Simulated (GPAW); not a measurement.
Set up this calculation in GPAW 26.7.0, as an ASE script.

```yaml
Task: relaxation of cell and atoms
Functional: PBEsol
Potentials_or_basis: PAW data sets generated in the run's folder for this functional
Cutoff: 600 eV
Basis: pw
k_mesh: 7 × 7 × 7
Occupations: fermi-dirac, width 0.05 eV
Spin: no spin polarisation
Target_pressure: 20 GPa
Maxiter: 150
Optimizer: BFGS
Fmax: 0.02 eV/Å
Max_steps: 60
Target_pressure: 20 GPa
Convergence: density=1e-05 forces=0.0001
```

Ge3Pd:

```
Pd Ge
1.0
     4.14202    0.00000    0.00000
     0.00000    4.14202    0.00000
     0.00000    0.00000    4.14202
Pd Ge
1 3
Direct
  0.00000 0.00000 0.00000
  0.50000 0.50000 0.00000
  0.50000 0.00000 0.50000
  0.00000 0.50000 0.50000
```

The cell comes from a database or a generator and needn't be the stable form of this composition.

The input as run:

run.py

```python
from ase import Atoms
from ase.filters import FrechetCellFilter
from ase.io import write
from ase.optimize import BFGS
from ase.units import GPa
from gpaw import GPAW, PW, setup_paths

setup_paths.insert(0, '.')

atoms = Atoms(['Pd', 'Ge', 'Ge', 'Ge'],
              cell=[[4.142023, 0.0, 0.0],
                    [0.0, 4.142023, 0.0],
                    [0.0, 0.0, 4.142023]],
              scaled_positions=[[0.0, 0.0, 0.0],
                                [0.5, 0.5, 0.0],
                                [0.5, 0.0, 0.5],
                                [0.0, 0.5, 0.5]],
              pbc=True)

calc = GPAW(mode=PW(600),
            xc='PBEsol',
            kpts={'size': (7, 7, 7), 'gamma': True},
            occupations={'name': 'fermi-dirac', 'width': 0.05},
            nbands=27,
            convergence={'density': 1e-05, 'forces': 0.0001},
            maxiter=150,
            txt='gpaw.txt')
atoms.calc = calc
opt = BFGS(FrechetCellFilter(atoms, scalar_pressure=20 * GPa), trajectory='relax.traj', logfile='-')
done = opt.run(fmax=0.02, steps=60)
calc.write('gs.gpw')
write('result.traj', atoms)
print('Converged:', done)
print('Cell:', atoms.cell.cellpar().round(4))
print('Volume:', round(atoms.get_volume(), 4))
print(atoms.get_scaled_positions().round(5))
```

Potentials or basis: PAW data sets generated in the run's folder for this functional, pw.

Command:

```bash
$ gpaw-setup -f PBEsol Ge Pd
$ OMP_NUM_THREADS=1 python run.py
```

It gave:

```
Relaxed volume                                         : 14.71 Å³/atom
Relaxed cell                                           : a = 3.889 Å, b = 3.889 Å, c = 3.889 Å, α = 90.00°, β = 90.00°, γ = 90.00°
Space group after relaxing (to 0.05 Å)                 : Pm-3m (No. 221)
Energy change on relaxing (the enthalpy is what falls) : +102.4 meV/atom
Ionic steps                                            : 5
Pressure after relaxing                                : 20.0 GPa
Band gap on the k mesh                                 : none (metal or under the smearing width)
```

Caveat: the real-space grid changes only in steps as the cell moves; the volume moved by over 15 % at a fixed basis, so the end points are rough.

Wall time 110 s on 1 thread of Arm Neoverse V2, with other jobs on the host, peak memory 0.23 GiB.
